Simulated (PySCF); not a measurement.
# C₆H₁₂O: geometry, NMR shifts, spin-spin couplings, electronic excitations and core binding energies

Wanted: the NMR shifts, spin-spin couplings, electronic excitations and core binding energies of C₆H₁₂O (`COC1CCCC1`), by calculation.

The runs use PySCF 2.14.0, with density-fitted response routines of our own; the level of theory stands in each step. All values are computed, except where a source is named. Atoms are numbered from 0 throughout.

### 1 The molecule as given

19 atoms, charge 0, multiplicity 1; geometry from: GFN2-xTB.

Bonds of the start (Å): C0–O1 1.40, O1–C2 1.41, C2–C3 1.55, C3–C4 1.53, C4–C5 1.53, C5–C6 1.53, C6–C2 1.54, C0–H7 1.09, C0–H8 1.10, C0–H9 1.10, C2–H10 1.10, C3–H11 1.09, C3–H12 1.09, C4–H13 1.09, C4–H14 1.09, C5–H15 1.09, C5–H16 1.09, C6–H17 1.09, C6–H18 1.09.

### 2 Geometry optimisation at PBE0-D3(BJ)/def2-SVP

The job: settings as JSON, then the geometry in Å.

```
{"job": {"xc": "PBE0", "basis": "def2-SVP", "d3": "d3bj", "grid": 1, "kind": "geom"}, "charge": 0, "multiplicity": 1}
C      2.642546    -0.469009     0.063772
O      1.536282     0.228482     0.569487
C      0.473819     0.377356    -0.352127
C     -0.303290    -0.934802    -0.600244
C     -1.776509    -0.540223    -0.541415
C     -1.799269     0.532413     0.542637
C     -0.551557     1.362179     0.241313
H      3.401656    -0.452849     0.843853
H      3.037775     0.015866    -0.838518
H      2.397065    -1.509517    -0.179209
H      0.883592     0.764766    -1.299057
H     -0.034893    -1.408190    -1.543952
H     -0.074589    -1.623840     0.214554
H     -2.423769    -1.386191    -0.314355
H     -2.087433    -0.112774    -1.496315
H     -2.708150     1.131754     0.526451
H     -1.707802     0.064133     1.522949
H     -0.133824     1.827267     1.131577
H     -0.781454     2.142430    -0.483700
```

**Question.** This job is followed by: GIAO PBE0/pcSseg-1 NMR shielding, non-relativistic, gas phase; B3LYP/pcJ-1 indirect spin-spin coupling, non-relativistic, gas phase; TDDFT B3LYP/def2-SVPD, vertical, gas phase, core orbitals frozen in the response; GIAO wB97X-D/pcSseg-1 NMR shielding, non-relativistic, gas phase; delta-SCF UKS SCAN, pcX-2 on the ionised atom, pcseg-1 elsewhere, spin-free X2C. Predict these results of the whole session: point group; rotational constants (main isotopes); 13C shifts against TMS (PBE0/pcSseg-1, means over atoms taken as alike); 1H shifts against TMS (PBE0/pcSseg-1, means over atoms taken as alike); 17O shifts against H2O (PBE0/pcSseg-1); largest coupling of the table (B3LYP/pcJ-1); lowest singlet (B3LYP/def2-SVPD); brightest single state of those computed; lowest triplet; vertical ionisation energy (ΔSCF); C1s binding energies, SCAN/pcX-2; O1s binding energies, SCAN/pcX-2; range of the shift of O1.

As calculated:

```
                                                               quantity                                                  value
                                                            point group                                                     C1
                                   rotational constants (main isotopes)                                   5.45, 1.85, 1.55 GHz
13C shifts against TMS (PBE0/pcSseg-1, means over atoms taken as alike)                             82.5, 56.5, 36.5, 28.9 ppm
 1H shifts against TMS (PBE0/pcSseg-1, means over atoms taken as alike)                 3.44, 3.11, 1.81, 1.60, 1.47, 1.31 ppm
                                 17O shifts against H2O (PBE0/pcSseg-1)                                               55.3 ppm
                               measured, and computed on the same scale  C2 δ 82.2, 82.5; C3 δ 31.4, 36.5; C4 δ 23.1, 28.9 ppm
                            largest coupling of the table (B3LYP/pcJ-1)                               1J(C,H) C2–H10, 145.4 Hz
                                       lowest singlet (B3LYP/def2-SVPD)                            6.59 eV (188 nm), f = 0.013
                               brightest single state of those computed                            state 9, 8.31 eV, f = 0.032
                                                         lowest triplet                                                6.48 eV
                                      vertical ionisation energy (ΔSCF)                                                9.30 eV
                                       C1s binding energies, SCAN/pcX-2          C0 291.98, C2 291.64, C4 290.42, C3 290.26 eV
                                       O1s binding energies, SCAN/pcX-2                                           O1 538.04 eV
                                               range of the shift of O1                                       49.0 to 55.3 ppm
```

What this shows: Over 3 steps the energy fell by 0.040 eV; of the close pairs, C5–H16 changed most, 1.090 to 1.103 Å. The most deshielded carbon is C2 (sp3 CH bonded to O), at 82.5 ppm: deshielded by the electronegative neighbour. The most deshielded hydrogen is H10 (hydrogen on an sp3 CH bonded to O), at 3.44 ppm: its carbon carries O, which withdraws density. At PBE0/pcSseg-1: The widest tensor belongs to O1: span 102 ppm, with a paramagnetic part of -118 ppm. Against the measured 13C shifts the unscaled results are off by 3.7 ppm on average (signed mean +3.7, 3 signals). Vibration, temperature and solvent are missing from the calculation, and it holds one conformer, so part of the miss against the measured shifts is not the functional's. In the run at B3LYP/pcJ-1, the largest coupling of the table is C2–H10, 145.4 Hz, of which the Fermi-contact term gives 144.3 Hz. Couplings across rotatable bonds belong to this one conformer; where others are populated, the observed values are averages. The lowest singlet, at 6.59 eV, is HOMO→LUMO 0.94 and is weak; of the 10 states computed, the strongest absorption comes from states 8 to 9 together at 8.31 eV. The lowest triplet lies 0.11 eV below the lowest singlet (triplets in Tamm-Dancoff, singlets in full TDDFT). The orbital energy would give 7.01 eV for ionisation, ΔSCF gives 9.30 eV. Across the 2 runs the shift of O1 moves most, between 49.0 (wB97X-D/pcSseg-1) and 55.3 ppm (PBE0/pcSseg-1).

**Sources of the measured values.**

From Pretsch, Buehlmann, Badertscher, Structure Determination of Organic Compounds, 4th ed. (2009), for a solution: 13C shift of C2 against TMS 82.2 ppm; 13C shift of C3, C6 against TMS 31.4 ppm; 13C shift of C4, C5 against TMS 23.1 ppm.

Run times: 6 timed runs behind this (inputs of 19 atoms) took 23 to 99 s of wall time each (median 53 s), on one thread (processor not recorded). Of these: PBE0/pcSseg-1 NMR shielding, 23 s; wB97X-D/pcSseg-1 NMR shielding, 29 s; PBE0-D3(BJ)/def2-SVP geometry optimisation, 43 s; B3LYP/pcJ-1 indirect spin-spin coupling, 90 s; TDDFT B3LYP/def2-SVPD, 99 s. The times give a sense of scale, and aren't a controlled comparison.
